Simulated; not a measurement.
**GaBHCl (triplet): correlated methods under varied settings at distance Ga2–Cl3 = 2.287 Å**

What do other methods and options give for GaBHCl (triplet) at this geometry, and how long do they take?

Computed with an electronic-structure code, Gaussian basis. Level: the settings change from run to run.

40 further runs of the same task are left out: 1 for a known fault of the program, 34 that didn't finish, 5 set aside as unsound or not needed.

**1. The geometry**

The geometry derives from a PBE0/def2-TZVP stationary point (not a proven minimum). One bond is set to the value named and the two fragments are kept rigid. No spin-orbit coupling is included. The filled d shell of Ga may be among the frozen orbitals whatever the setting's name suggests; the logs give the count.

4 atoms, charge 0, spin multiplicity 3.

Atoms are counted from 1 here; the program's logs count them from 0.

Bond lengths: B1–Ga2 1.909 Å, B1–H4 1.183 Å, Ga2–Cl3 2.287 Å. Angles: Ga2–B1–H4 148.6°, B1–Ga2–Cl3 161.5°.

**2. HF/STO-3G**

The input, in.yaml:

```yaml
crystal:
  periodic: [false, false, false]
  atoms:
    - {symbol: B, position_ang: [0.000000, -0.338052, 2.349951]}
    - {symbol: Ga, position_ang: [0.000000, 0.102903, 0.493011]}
    - {symbol: Cl, position_ang: [0.000000, -0.100097, -1.784962]}
    - {symbol: H, position_ang: [0.000000, 0.028489, 3.475138]}
basis:
  gaussian: {orbitals: STO-3G}
magnetization: {spin_polarized: true, initial_magnetization: 2}
hamiltonian: {xc: hf}
output: {orbitals: {seedname: orbitals}}
```

Started as:

```sh
$ dft run in.yaml --threads 1 --pin off --events-out ev --progress --plain --max-ram 2393MiB
```

The log of the run:

```text
Functional definition: HF
  name "HF"
  cite "Fock, Z. Phys. 61, 126 (1930) doi:10.1007/BF01340294"
  parent pbe
  exchange = exact_x
  correlation = 0
348 factors; integrals over basis functions are off by at most 2.2e-4 eV
mean field evaluation 1: about -64770.4158 eV, gradient 1.2e1 eV
mean field evaluation 2: about -64770.4335 eV, gradient 1.2e1 eV
mean field evaluation 4: about -64772.6935 eV, gradient 1.8e0 eV
mean field evaluation 8: about -64772.8142 eV, gradient 7.1e-1 eV
mean field evaluation 16: about -64774.2404 eV, gradient 1.5e-2 eV
mean field evaluation 32: about -64773.9489 eV, gradient 2.2e0 eV
mean field evaluation 64: about -64773.9727 eV, gradient 6.8e-1 eV
mean field evaluation 96: about -64770.9032 eV, gradient 1.5e1 eV
mean field evaluation 128: about -64774.4124 eV, gradient 5.4e-1 eV
mean field evaluation 160: about -64775.1005 eV, gradient 2.0e-1 eV
mean field evaluation 192: about -64774.0206 eV, gradient 4.0e0 eV
mean field evaluation 224: about -64774.1455 eV, gradient 1.5e-1 eV
mean field evaluation 256: about -64773.0178 eV, gradient 3.7e0 eV
mean field evaluation 288: about -64775.1842 eV, gradient 2.6e-2 eV
mean field evaluation 320: about -64775.1374 eV, gradient 9.8e-2 eV
mean field evaluation 352: about -64774.9904 eV, gradient 3.3e-1 eV
mean field evaluation 384: about -64772.7678 eV, gradient 4.3e-1 eV
mean field evaluation 416: about -64770.0295 eV, gradient 9.7e0 eV
mean field -64775.18527751 eV, -2380.4441527511 hartree, gradient 2.8e-6 eV, S^2 2.702827; 9 other end points of the search recorded, 0 dependent functions left out
reference -64775.18527751 eV, -2380.4441527511 hartree; 28, 26 occupied and 5, 7 virtual orbitals, 348 factors
Total energy: -64775.18527751 eV, -2380.4441527511 hartree
```

It took 4.6 s on 1 thread of AMD EPYC 7R43, shared host.

From the report: ⟨S²⟩ of the determinant 2.703 (pure triplet: 2.00). The determinant is far from a pure spin state, so its energy mixes those of several spin states (harmless only where they are near-degenerate, as at dissociation).

**3. BCCD on UHF/6-31G**

in.yaml, as its differences from that of step 2:

```diff
@@ -8,5 +8,4 @@
 basis:
-  gaussian: {orbitals: STO-3G}
+  gaussian: {orbitals: 6-31G}
 magnetization: {spin_polarized: true, initial_magnetization: 2}
-hamiltonian: {xc: hf}
-output: {orbitals: {seedname: orbitals}}
+correlation: {method: bccd, electrons: valence}
```

The command is unchanged.

The log of the run, shortened:

```text
Functional definition: HF
  name "HF"
  cite "Fock, Z. Phys. 61, 126 (1930) doi:10.1007/BF01340294"
  parent pbe
[...]
551 factors; integrals over basis functions are off by at most 2.5e-4 eV
[...]
mean field -65514.15628895 eV, -2407.6008365289 hartree, gradient 2.3e-6 eV, S^2 2.026002; 7 other end points of the search recorded, 0 dependent functions left out
determinant -65514.15628895 eV, -2407.6008365289 hartree, with singles and doubles -65522.03489499 eV, -2407.8903699604 hartree
determinant -65512.41836390 eV, -2407.5369689612 hartree, with singles and doubles -65519.98036952 eV, -2407.8148675421 hartree
determinant -65511.37642414 eV, -2407.4986783815 hartree, with singles and doubles -65519.28935049 eV, -2407.7894730612 hartree
determinant -65510.90985368 eV, -2407.4815322332 hartree, with singles and doubles -65518.53320449 eV, -2407.7616852083 hartree
15 core orbitals not correlated: weight in the atoms' cores, before any rotation towards them, 1.000 or more for the frozen orbitals, at most 0.000 for the correlated occupied ones
reference -65514.15628895 eV, -2407.6008365289 hartree; 13, 11 occupied and 25, 27 virtual orbitals, 551 factors
second order -7.67035929 eV of doubles, -0.00000000 eV of singles
cycle   1  -7.85511517 eV  change    2.3e-2 eV  update   1.2e-2
[...]
cycle   8  -7.84775357 eV  change   -4.7e-6 eV  update   2.9e-5
Total energy: -65522.00404252 eV, -2407.8892361533 hartree
```

Wall time 8 s (1 thread of AMD EPYC 7R43, shared host).

From the report: ⟨S²⟩ of the determinant 2.026 (pure triplet: 2.00); correlation -7.8478 eV; largest double amplitude 0.06.

**4. CASSCF(2,3)/STO-3G**

in.yaml, as its differences from that of step 3:

```diff
@@ -8,4 +8,7 @@
 basis:
-  gaussian: {orbitals: 6-31G}
-magnetization: {spin_polarized: true, initial_magnetization: 2}
-correlation: {method: bccd, electrons: valence}
+  gaussian: {orbitals: STO-3G}
+magnetization: {spin_polarized: false, initial_magnetization: 2}
+correlation: {active_space: {window: {electrons: 2, orbitals: 3}}}
+accuracy: high
+scf: {lower_state_search: full}
+output: {forces: true}
```

The command is unchanged.

The log of the run, shortened:

```text
Functional definition: HF
  name "HF"
  cite "Fock, Z. Phys. 61, 126 (1930) doi:10.1007/BF01340294"
  parent pbe
[...]
500 factors; integrals over basis functions are off by at most 1.5e-8 eV
[...]
mean field -64774.45152921 eV, -2380.4171879984 hartree, gradient 2.4e-8 eV, S^2 2.000000; 24 other end points of the search recorded, 0 dependent functions left out
reference -64774.45152921 eV, -2380.4171879984 hartree; 28, 26 occupied and 5, 7 virtual orbitals, 500 factors
state -64774.45152921 eV, -2380.4171879984 hartree
[...]
Total energy: -64774.45152921 eV, -2380.4171879984 hartree
Atom 0 at     0.000000    -0.338052     2.349951 Å, force     0.000000     0.680467    -3.355012 eV/Å
Atom 1 at     0.000000     0.102903     0.493011 Å, force    -0.000000     0.447533     2.658718 eV/Å
Atom 2 at     0.000000    -0.100097    -1.784962 Å, force     0.000000    -0.634838     1.466244 eV/Å
Atom 3 at     0.000000     0.028489     3.475138 Å, force     0.000000    -0.493162    -0.769950 eV/Å
Dipole moment:     0.000000    -0.341526     0.666968 e Å
```

Wall time 19 s (1 thread of AMD EPYC 7R43, shared host).

From the report: 9 determinants; active occupations 1.00, 1.00, 0.00. With so small a space the active step adds no correlation: the energy is the mean field's.

**5. CASSCF(14,9)/STO-3G**

in.yaml, as its differences from that of step 4:

```diff
@@ -10,5 +10,2 @@
 magnetization: {spin_polarized: false, initial_magnetization: 2}
-correlation: {active_space: {window: {electrons: 2, orbitals: 3}}}
-accuracy: high
-scf: {lower_state_search: full}
-output: {forces: true}
+correlation: {active_space: {window: {electrons: 14, orbitals: 9}}}
```

Launched as before.

The log of the run, shortened:

```text
Functional definition: HF
  name "HF"
  cite "Fock, Z. Phys. 61, 126 (1930) doi:10.1007/BF01340294"
  parent pbe
[...]
348 factors; integrals over basis functions are off by at most 2.2e-4 eV
[...]
mean field -64774.45130546 eV, -2380.4171797758 hartree, gradient 1.2e-6 eV, S^2 2.000000; 17 other end points of the search recorded, 0 dependent functions left out
reference -64774.45130546 eV, -2380.4171797758 hartree; 28, 26 occupied and 5, 7 virtual orbitals, 348 factors
state -64775.58337693 eV, -2380.4587826349 hartree
Total energy: -64775.58337693 eV, -2380.4587826349 hartree
```

Wall time 45 s (1 thread of AMD EPYC 7R43, shared host).

From the report: 1,296 determinants; active occupations 2.00, 2.00, 2.00, 2.00, 2.00, 1.80, 1.00, 1.00, 0.20.

**6. All runs side by side**

| level | correlated | functions | energy (eV) | time |
| --- | --- | --- | --- | --- |
| HF/STO-3G |  | 33 | -64775.1853 | 4.6 s |
| BCCD on UHF/6-31G | valence | 53 | -65522.0040 | 8 s |
| CASSCF(2,3)/STO-3G |  | 33 | -64774.4515 | 19 s |
| CASSCF(14,9)/STO-3G |  | 33 | -64775.5834 | 45 s |

**7. Outcome**

| quantity | value |
| --- | --- |
| runs | 4 |
| quickest | HF/STO-3G, 4.6 s |
| slowest | CASSCF(14,9)/STO-3G, 45 s |

In words: Total energies in different bases, with other cores or another treatment of relativity can't be set against each other. CASSCF(14,9)/STO-3G took 10 times as long as HF/STO-3G; the jobs differ in more than the method.
